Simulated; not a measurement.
# Si (Silicon): a point defect seen from the nuclei (Pb on a Si site)

Aim: the field gradients at and around a point defect: Pb on a Si site in Si (Silicon), cell charge -2. The cell is a supercell built from a structure deposited in the COD (listed for 43.0 GPa). Planned: a single point, then a relaxation, then a check of dr2_threshold with symmetry.

Method: DFT, PBE, plane-wave PAW, default files, scalar-relativistic, as far as a step names no other.

## 1. The structure to begin with

Symmetry: Pm, No. 6, monoclinic system. The conventional cell has a = 7.332 Å, b = 8.304 Å, c = 8.812 Å, α = 90.00°, β = 106.10°, γ = 90.00°. Around Pb (site symmetry m) lie 12 Si at 2.44 to 2.51 Å. Si (site symmetry m) is surrounded by 12 Si at 2.44 to 2.51 Å. Si (site symmetry m) has 11 Si at 2.44 to 2.51 Å and 1 Pb at 2.44 Å as nearest neighbours. Only part of the 36 independent sites is listed.

Coordinates:

```
Pb Si
1.0
     7.33200    0.00000    0.00000
    -4.88800    8.46626    0.00000
     0.00000    0.00000    8.30400
Pb Si
1 47
Direct
  0.11111 0.16667 0.12500
  0.11111 0.16667 0.62500
  0.11111 0.41667 0.12500
  0.11111 0.41667 0.62500
  0.11111 0.66667 0.12500
  0.11111 0.66667 0.62500
  0.11111 0.91667 0.12500
  0.11111 0.91667 0.62500
  0.44444 0.16667 0.12500
  0.44444 0.16667 0.62500
  0.44444 0.41667 0.12500
  0.44444 0.41667 0.62500
  0.44444 0.66667 0.12500
  0.44444 0.66667 0.62500
  0.44444 0.91667 0.12500
  0.44444 0.91667 0.62500
  0.77778 0.16667 0.12500
  0.77778 0.16667 0.62500
  0.77778 0.41667 0.12500
  0.77778 0.41667 0.62500
  0.77778 0.66667 0.12500
  0.77778 0.66667 0.62500
  0.77778 0.91667 0.12500
  0.77778 0.91667 0.62500
  0.22222 0.08333 0.37500
  0.22222 0.08333 0.87500
  0.22222 0.33333 0.37500
  0.22222 0.33333 0.87500
  0.22222 0.58333 0.37500
  0.22222 0.58333 0.87500
  0.22222 0.83333 0.37500
  0.22222 0.83333 0.87500
  0.55556 0.08333 0.37500
  0.55556 0.08333 0.87500
  0.55556 0.33333 0.37500
  0.55556 0.33333 0.87500
  0.55556 0.58333 0.37500
  0.55556 0.58333 0.87500
  0.55556 0.83333 0.37500
  0.55556 0.83333 0.87500
  0.88889 0.08333 0.37500
  0.88889 0.08333 0.87500
  0.88889 0.33333 0.37500
  0.88889 0.33333 0.87500
  0.88889 0.58333 0.37500
  0.88889 0.58333 0.87500
  0.88889 0.83333 0.37500
  0.88889 0.83333 0.87500
```

Atom 1 of the input is the impurity.

## 2. First run, atoms as given

Contents of input.yaml:

```yaml
crystal:
  lattice:
    - [7.332, 0.0, 0.0]
    - [-4.888, 8.4662643472, 0.0]
    - [0.0, 0.0, 8.304]
  atoms:
    - { symbol: Pb, position: [0.1111111111, 0.1666666667, 0.125] }
    - { symbol: Si, position: [0.1111111111, 0.1666666667, 0.625] }
    - { symbol: Si, position: [0.1111111111, 0.4166666667, 0.125] }
    - { symbol: Si, position: [0.1111111111, 0.4166666667, 0.625] }
    - { symbol: Si, position: [0.1111111111, 0.6666666667, 0.125] }
    - { symbol: Si, position: [0.1111111111, 0.6666666667, 0.625] }
    - { symbol: Si, position: [0.1111111111, 0.9166666667, 0.125] }
    - { symbol: Si, position: [0.1111111111, 0.9166666667, 0.625] }
    - { symbol: Si, position: [0.4444444444, 0.1666666667, 0.125] }
    - { symbol: Si, position: [0.4444444444, 0.1666666667, 0.625] }
    - { symbol: Si, position: [0.4444444444, 0.4166666667, 0.125] }
    - { symbol: Si, position: [0.4444444444, 0.4166666667, 0.625] }
    - { symbol: Si, position: [0.4444444444, 0.6666666667, 0.125] }
    - { symbol: Si, position: [0.4444444444, 0.6666666667, 0.625] }
    - { symbol: Si, position: [0.4444444444, 0.9166666667, 0.125] }
    - { symbol: Si, position: [0.4444444444, 0.9166666667, 0.625] }
    - { symbol: Si, position: [0.7777777778, 0.1666666667, 0.125] }
    - { symbol: Si, position: [0.7777777778, 0.1666666667, 0.625] }
    - { symbol: Si, position: [0.7777777778, 0.4166666667, 0.125] }
    - { symbol: Si, position: [0.7777777778, 0.4166666667, 0.625] }
    - { symbol: Si, position: [0.7777777778, 0.6666666667, 0.125] }
    - { symbol: Si, position: [0.7777777778, 0.6666666667, 0.625] }
    - { symbol: Si, position: [0.7777777778, 0.9166666667, 0.125] }
    - { symbol: Si, position: [0.7777777778, 0.9166666667, 0.625] }
    - { symbol: Si, position: [0.2222222222, 0.0833333333, 0.375] }
    - { symbol: Si, position: [0.2222222222, 0.0833333333, 0.875] }
    - { symbol: Si, position: [0.2222222222, 0.3333333333, 0.375] }
    - { symbol: Si, position: [0.2222222222, 0.3333333333, 0.875] }
    - { symbol: Si, position: [0.2222222222, 0.5833333333, 0.375] }
    - { symbol: Si, position: [0.2222222222, 0.5833333333, 0.875] }
    - { symbol: Si, position: [0.2222222222, 0.8333333333, 0.375] }
    - { symbol: Si, position: [0.2222222222, 0.8333333333, 0.875] }
    - { symbol: Si, position: [0.5555555556, 0.0833333333, 0.375] }
    - { symbol: Si, position: [0.5555555556, 0.0833333333, 0.875] }
    - { symbol: Si, position: [0.5555555556, 0.3333333333, 0.375] }
    - { symbol: Si, position: [0.5555555556, 0.3333333333, 0.875] }
    - { symbol: Si, position: [0.5555555556, 0.5833333333, 0.375] }
    - { symbol: Si, position: [0.5555555556, 0.5833333333, 0.875] }
    - { symbol: Si, position: [0.5555555556, 0.8333333333, 0.375] }
    - { symbol: Si, position: [0.5555555556, 0.8333333333, 0.875] }
    - { symbol: Si, position: [0.8888888889, 0.0833333333, 0.375] }
    - { symbol: Si, position: [0.8888888889, 0.0833333333, 0.875] }
    - { symbol: Si, position: [0.8888888889, 0.3333333333, 0.375] }
    - { symbol: Si, position: [0.8888888889, 0.3333333333, 0.875] }
    - { symbol: Si, position: [0.8888888889, 0.5833333333, 0.375] }
    - { symbol: Si, position: [0.8888888889, 0.5833333333, 0.875] }
    - { symbol: Si, position: [0.8888888889, 0.8333333333, 0.375] }
    - { symbol: Si, position: [0.8888888889, 0.8333333333, 0.875] }
total_charge: -2
kpoints:
  mp_grid: { grid: [3, 2, 2] }
scf:
  occupations: { method: fermi_dirac, width: 0.01 }
hamiltonian:
  xc: pbe
  pseudopotentials: { kind: paw }
output:
  forces: true
  stress: true
  populations: true
  efg: { contact_densities: true }
```

Command:

```console
$ dft run input.yaml --threads 1 --pin off --max-ram 3072MiB --backend cpu --events-out ev --progress --plain --runs-dir out
```

Log:

```text
Warning: RAYON_NUM_THREADS=1 ignored (pool sized by the plan → 1); use --threads N
Pb: output.efg is read without spin–orbit coupling, which moves field gradients at and beside such atoms by some per cent and up to a factor of two; PAW files take it under magnetization.noncollinear and magnetization.spin_orbit
Engine: dft, x86_64-unknown-linux-gnu
Pseudopotentials: kind: paw
Pseudopotential: Pb, paw, valence charge 14, recommended cutoff 420 eV (normal), Pb.paw
Pseudopotential: Si, paw, valence charge 4, recommended cutoff 420 eV (normal), Si.paw
Functional definition: PBE
  parameter kappa = 0.804
  parameter beta = 0.06672455060314922
  exchange = pbe_x(kappa = kappa, mu = beta*pi^2/3)
  correlation = pbe_c(beta = beta)
Crystal: 48 atoms, lattice volume = 515.468 Å³
Basis set: ecut = 420 eV, 10095 PW (Γ), exchange–correlation on 100×144×120 points (8 copies of the dense FFT grid, shifted against one another)
Bands: 150, of which v1, the nominal top of the filled ones, is band 102 counted from 1 (101 counted from 0)
Symmetry: 2 space group operations
Space group: Pm (ITA 6), of the structure as read, at distance tolerance 8.0e-5 Å
k-points: 8 of 12 (time reversal used)
Non-local potential: Pb, projectors of the file, l = 0: 2, l = 1: 2, l = 2: 2, l = 3: 2
Non-local potential: Si, projectors of the file, l = 0: 2, l = 1: 2, l = 2: 2
PAW form: soft (Blöchl's): semilocal exchange-correlation on the pseudo side does not see the compensation charge
PAW one-centre angular grid: Pb, 590 points (default); XC on 64 Gauss nodes
PAW one-centre angular grid: Si, 110 points (default); XC on 64 Gauss nodes
Initial density: superposition of atomic densities (neutral atoms scaled as one to the charged cell's electrons: chi_scale 0, normalization atom), corrected by the library's trained network
Initial wavefunctions: pseudopotential atomic-orbital guess
Functional: x = pbe(κ = 0.804, μ = 0.2195149727645171), c = pbe(β = 0.06672455060314922)
SCF iter   1: F=—  HF=-41704.575233 eV  |F-HF|=—  |Δ(HF+E_count)|=         —  Δρ=1.04e-2  dr2=1.71e0  ethr=1.77e-3  ⟨swp⟩=7.6  Hψ=6849  notcnv=0  defer=120
preconditioner: auto → Kerker (q_TF=auto, 2.338 Å⁻¹)  [metal: Δε(μ)=0.006 eV  Ē_g=10.316 eV  σ=0.010 eV  W_gap=0.15  n_scr=108 (ndim 8)  ℏωp=23.4 eV  f_vac=0.000  D(μ)=34.03/eV (n_scr^D=350)]
SCF iter   2: F=—  HF=-41704.366291 eV  |F-HF|=—  |Δ(HF+E_count)|=   2.09e-1  Δρ=5.41e-3  dr2=4.65e-1  ethr=8.36e-4  ⟨swp⟩=2.2  Hψ=2070  notcnv=0  defer=223
SCF iter   3: F=—  HF=-41704.299294 eV  |F-HF|=—  |Δ(HF+E_count)|=   6.70e-2  Δρ=1.18e-3  dr2=5.96e-3  ethr=2.28e-4  ⟨swp⟩=3.0  Hψ=1841  notcnv=0  defer=301
SCF iter   4: F=—  HF=-41704.298057 eV  |F-HF|=—  |Δ(HF+E_count)|=   1.24e-3  Δρ=1.50e-4  dr2=2.07e-4  ethr=2.92e-6  ⟨swp⟩=2.9  Hψ=1811  notcnv=0  defer=304
SCF iter   5: F=—  HF=-41704.298045 eV  |F-HF|=—  |Δ(HF+E_count)|=   1.18e-5  Δρ=2.56e-5  dr2=2.32e-6  ethr=1.01e-7  ⟨swp⟩=2.0  Hψ=1720  notcnv=0  defer=304
SCF iter   6: F=—  HF=-41704.298264 eV  |F-HF|=—  |Δ(HF+E_count)|=   2.19e-4  Δρ=7.92e-6  dr2=3.15e-7  ethr=4.90e-11  ⟨swp⟩=19.8  Hψ=9998  notcnv=0
SCF iter   7: F=-41704.298263 eV  HF=-41704.298263 eV  |F-HF|=2.34e-9  |Δ(HF+E_count)|=   6.68e-8  Δρ=1.11e-6  dr2=5.32e-9  ethr=4.90e-11  ⟨swp⟩=4.1  Hψ=3692  notcnv=0
SCF 1 converged in 7 iterations: F = -41704.298263 eV  dr2 = 5.32e-9
SCF converged after 7 iterations
Free energy (F): -41704.298263 eV
Harris-Foulkes:  -41704.298263 eV  (|F-HF|=2.34e-9)
Internal energy: -41704.286528 eV  (E = F + TS)
E sigma→0 (E₀):  -41704.292396 eV
Entropy (-TS):   -0.011735 eV (-0.244 meV/atom)
Fermi energy:    15.998504 eV
--- Per-component energies (eV) ---
[... 15 lines left out ...]
--- Forces (eV/Å), atoms counted from 1 ---
  atom   1  Pb    -0.07462125    -0.05332905     0.00000000
  atom   2  Si    -0.06610185     0.05943428     0.00000000
  atom   3  Si    -1.52539702     2.47660695     0.00000000
  atom   4  Si     0.02279256     0.06723000     0.00000000
  atom   5  Si    -0.07155040     0.01013707     0.00000000
  atom   6  Si     0.02325625     0.03206977     0.00000000
[... 42 lines left out ...]
  max |Σ_I F_I| component: 4.54e-6 eV/Å
--- Stress (GPa, compression-positive) ---
       58.427427       0.089146       0.000000
        0.089146      57.994473       0.000000
        0.000000       0.000000      45.627200
  P = ⅓ Tr σ = 54.0164 GPa (540.164 kbar)
--- PAW observables at the nuclei: V_zz in 10²¹ V/m², potentials from the cell's mean, atoms counted from 1 ---
  atom   1  Pb V_zz =    +8.794764   η = 0.4106   by run symmetry: allowed
            electrostatic potential = -17484.545379 V   contact ρ = 16532042.255216 e/Å³
  atom   2  Si V_zz =    +0.642199   η = 0.6078   by run symmetry: allowed
            electrostatic potential = -1368.527406 V   contact ρ = 12813.998038 e/Å³
  atom   3  Si V_zz =    -0.589380   η = 0.0460   by run symmetry: allowed
            electrostatic potential = -1368.595327 V   contact ρ = 12814.326821 e/Å³
  atom   4  Si V_zz =    +0.715582   η = 0.4243   by run symmetry: allowed
            electrostatic potential = -1368.516767 V   contact ρ = 12813.556557 e/Å³
  atom   5  Si V_zz =    -0.555762   η = 0.9963   by run symmetry: allowed
            electrostatic potential = -1368.480499 V   contact ρ = 12813.530981 e/Å³
  atom   6  Si V_zz =    +0.597154   η = 0.7287   by run symmetry: allowed
            electrostatic potential = -1368.522872 V   contact ρ = 12813.606391 e/Å³
  atom   7  Si V_zz =    -0.597760   η = 0.2529   by run symmetry: allowed
            electrostatic potential = -1368.607988 V   contact ρ = 12814.464080 e/Å³
  atom   8  Si V_zz =    +0.520424   η = 0.2249   by run symmetry: allowed
            electrostatic potential = -1368.531378 V   contact ρ = 12813.572075 e/Å³
  atom   9  Si V_zz =    -0.919537   η = 0.2438   by run symmetry: allowed
            electrostatic potential = -1368.582736 V   contact ρ = 12814.471781 e/Å³
  atom  10  Si V_zz =    +0.629601   η = 0.9224   by run symmetry: allowed
            electrostatic potential = -1368.509622 V   contact ρ = 12813.535937 e/Å³
  atom  11  Si V_zz =    -0.665320   η = 0.0565   by run symmetry: allowed
            electrostatic potential = -1368.611878 V   contact ρ = 12814.396676 e/Å³
  atom  12  Si V_zz =    +0.671312   η = 0.8049   by run symmetry: allowed
            electrostatic potential = -1368.513540 V   contact ρ = 12813.453567 e/Å³
  atom  13  Si V_zz =    +0.591184   η = 0.7312   by run symmetry: allowed
            electrostatic potential = -1368.489921 V   contact ρ = 12813.673865 e/Å³
  atom  14  Si V_zz =    -0.665345   η = 0.8804   by run symmetry: allowed
            electrostatic potential = -1368.542258 V   contact ρ = 12813.614660 e/Å³
  atom  15  Si V_zz =    +0.609221   η = 0.7671   by run symmetry: allowed
            electrostatic potential = -1368.529837 V   contact ρ = 12813.731785 e/Å³
  atom  16  Si V_zz =    +0.651755   η = 0.6321   by run symmetry: allowed
            electrostatic potential = -1368.556485 V   contact ρ = 12813.686362 e/Å³
  atom  17  Si V_zz =    -0.998207   η = 0.4227   by run symmetry: allowed
            electrostatic potential = -1368.587823 V   contact ρ = 12814.482784 e/Å³
  atom  18  Si V_zz =    +0.645733   η = 0.6446   by run symmetry: allowed
            electrostatic potential = -1368.514955 V   contact ρ = 12813.582248 e/Å³
  atom  19  Si V_zz =    +0.654873   η = 0.6440   by run symmetry: allowed
            electrostatic potential = -1368.583390 V   contact ρ = 12813.935408 e/Å³
  atom  20  Si V_zz =    +0.523369   η = 0.4033   by run symmetry: allowed
            electrostatic potential = -1368.570992 V   contact ρ = 12813.798008 e/Å³
  atom  21  Si V_zz =    -0.585868   η = 0.7917   by run symmetry: allowed
            electrostatic potential = -1368.506877 V   contact ρ = 12813.675029 e/Å³
  atom  22  Si V_zz =    +0.654536   η = 0.4722   by run symmetry: allowed
            electrostatic potential = -1368.521450 V   contact ρ = 12813.673550 e/Å³
  atom  23  Si V_zz =    -0.633290   η = 0.0040   by run symmetry: allowed
            electrostatic potential = -1368.630849 V   contact ρ = 12814.510101 e/Å³
  atom  24  Si V_zz =    +0.795196   η = 0.6516   by run symmetry: allowed
            electrostatic potential = -1368.522643 V   contact ρ = 12813.459597 e/Å³
  atom  25  Si V_zz =    +0.896233   η = 0.4143   by run symmetry: allowed
            electrostatic potential = -1368.626607 V   contact ρ = 12814.404108 e/Å³
  atom  26  Si V_zz =    +0.896233   η = 0.4143   by run symmetry: allowed
            electrostatic potential = -1368.626607 V   contact ρ = 12814.404108 e/Å³
  atom  27  Si V_zz =    +0.918687   η = 0.3806   by run symmetry: allowed
            electrostatic potential = -1368.626464 V   contact ρ = 12814.363850 e/Å³
  atom  28  Si V_zz =    +0.918687   η = 0.3806   by run symmetry: allowed
            electrostatic potential = -1368.626464 V   contact ρ = 12814.363850 e/Å³
  atom  29  Si V_zz =    +0.580681   η = 0.8486   by run symmetry: allowed
            electrostatic potential = -1368.526733 V   contact ρ = 12813.696274 e/Å³
  atom  30  Si V_zz =    +0.580681   η = 0.8486   by run symmetry: allowed
            electrostatic potential = -1368.526733 V   contact ρ = 12813.696274 e/Å³
  atom  31  Si V_zz =    +0.648388   η = 0.5037   by run symmetry: allowed
            electrostatic potential = -1368.544463 V   contact ρ = 12813.715488 e/Å³
  atom  32  Si V_zz =    +0.648388   η = 0.5037   by run symmetry: allowed
            electrostatic potential = -1368.544463 V   contact ρ = 12813.715488 e/Å³
  atom  33  Si V_zz =    +0.757553   η = 0.3820   by run symmetry: allowed
            electrostatic potential = -1368.529744 V   contact ρ = 12813.888690 e/Å³
  atom  34  Si V_zz =    +0.757553   η = 0.3820   by run symmetry: allowed
            electrostatic potential = -1368.529744 V   contact ρ = 12813.888690 e/Å³
  atom  35  Si V_zz =    +0.662885   η = 0.6431   by run symmetry: allowed
            electrostatic potential = -1368.495200 V   contact ρ = 12813.641849 e/Å³
  atom  36  Si V_zz =    +0.662885   η = 0.6431   by run symmetry: allowed
            electrostatic potential = -1368.495200 V   contact ρ = 12813.641849 e/Å³
  atom  37  Si V_zz =    +0.611969   η = 0.2505   by run symmetry: allowed
            electrostatic potential = -1368.514423 V   contact ρ = 12813.773190 e/Å³
  atom  38  Si V_zz =    +0.611969   η = 0.2505   by run symmetry: allowed
            electrostatic potential = -1368.514423 V   contact ρ = 12813.773190 e/Å³
  atom  39  Si V_zz =    +0.793585   η = 0.4638   by run symmetry: allowed
            electrostatic potential = -1368.526197 V   contact ρ = 12813.838020 e/Å³
  atom  40  Si V_zz =    +0.793585   η = 0.4638   by run symmetry: allowed
            electrostatic potential = -1368.526197 V   contact ρ = 12813.838020 e/Å³
  atom  41  Si V_zz =    +0.824960   η = 0.5403   by run symmetry: allowed
            electrostatic potential = -1368.659142 V   contact ρ = 12814.423555 e/Å³
  atom  42  Si V_zz =    +0.824960   η = 0.5403   by run symmetry: allowed
            electrostatic potential = -1368.659142 V   contact ρ = 12814.423555 e/Å³
  atom  43  Si V_zz =    +0.692103   η = 0.8456   by run symmetry: allowed
            electrostatic potential = -1368.476885 V   contact ρ = 12813.618427 e/Å³
  atom  44  Si V_zz =    +0.692103   η = 0.8456   by run symmetry: allowed
            electrostatic potential = -1368.476885 V   contact ρ = 12813.618427 e/Å³
  atom  45  Si V_zz =    +0.718415   η = 0.5871   by run symmetry: allowed
            electrostatic potential = -1368.514283 V   contact ρ = 12813.829145 e/Å³
  atom  46  Si V_zz =    +0.718415   η = 0.5871   by run symmetry: allowed
            electrostatic potential = -1368.514283 V   contact ρ = 12813.829145 e/Å³
  atom  47  Si V_zz =    +0.587392   η = 0.7545   by run symmetry: allowed
            electrostatic potential = -1368.477184 V   contact ρ = 12813.632497 e/Å³
  atom  48  Si V_zz =    +0.587392   η = 0.7545   by run symmetry: allowed
            electrostatic potential = -1368.477184 V   contact ρ = 12813.632497 e/Å³
--- Band table (eV; the first three rows and the last of 8) ---
[... 4 lines left out ...]
--- Löwdin populations: 48 sites ---
  site symbol       q [e]
[... 48 lines left out ...]
  spilling = 0.034913 (of n_electrons = 204.000000)
```

Wall time 61 s (1 thread of Intel Xeon Platinum 8488C (Sapphire Rapids), shared host); peak memory 1.1 GiB.

State: no gap over 0.1 eV on the mesh, largest force 2.972 eV/Å, pressure 54.0 GPa.

Like atoms gathered into sites: 10 of 36, those nearest the defect, the farthest of each element and the two largest gradients.

```tsv
site	atoms	distance from the defect (Å)	V_zz (10²¹ V/m²)	η	C_Q (MHz)
Pb	1	0.00	8.79	0.41	–
Si11	11	2.44	-0.67	0.06	–
Si23	23	2.44	-0.63	0.00	–
Si3	3	2.44	-0.59	0.05	–
Si7	7	2.44	-0.60	0.25	–
Si9	9	2.44	-0.92	0.24	–
Si17	17	2.44	-1.00	0.42	–
Si27	27, 28	2.51	0.92	0.38	–
Si41	41, 42	2.51	0.82	0.54	–
Si6	6	6.41	0.60	0.73	–
```

C_Q = eQV_zz/h, which is 24.18 MHz for Q = 1 b and V_zz = 10²¹ V/m²; η = (V_xx − V_yy)/V_zz. Q values from Pyykkö, Mol. Phys. 116, 1328 (2018). A dash under C_Q marks elements without a common quadrupolar isotope.

Direction of the V_zz axis (Cartesian unit vector):

```tsv
site	atom	x	y	z
Pb	1	0.00	0.00	1.00
Si2	2	0.00	0.00	1.00
Si3	3	0.77	0.64	0.00
Si4	4	0.00	0.00	1.00
Si6	6	0.00	0.00	1.00
Si7	7	0.91	0.41	0.00
Si8	8	0.00	0.00	1.00
Si9	9	-0.08	1.00	0.00
```

(Continued in part 2 of 3.)
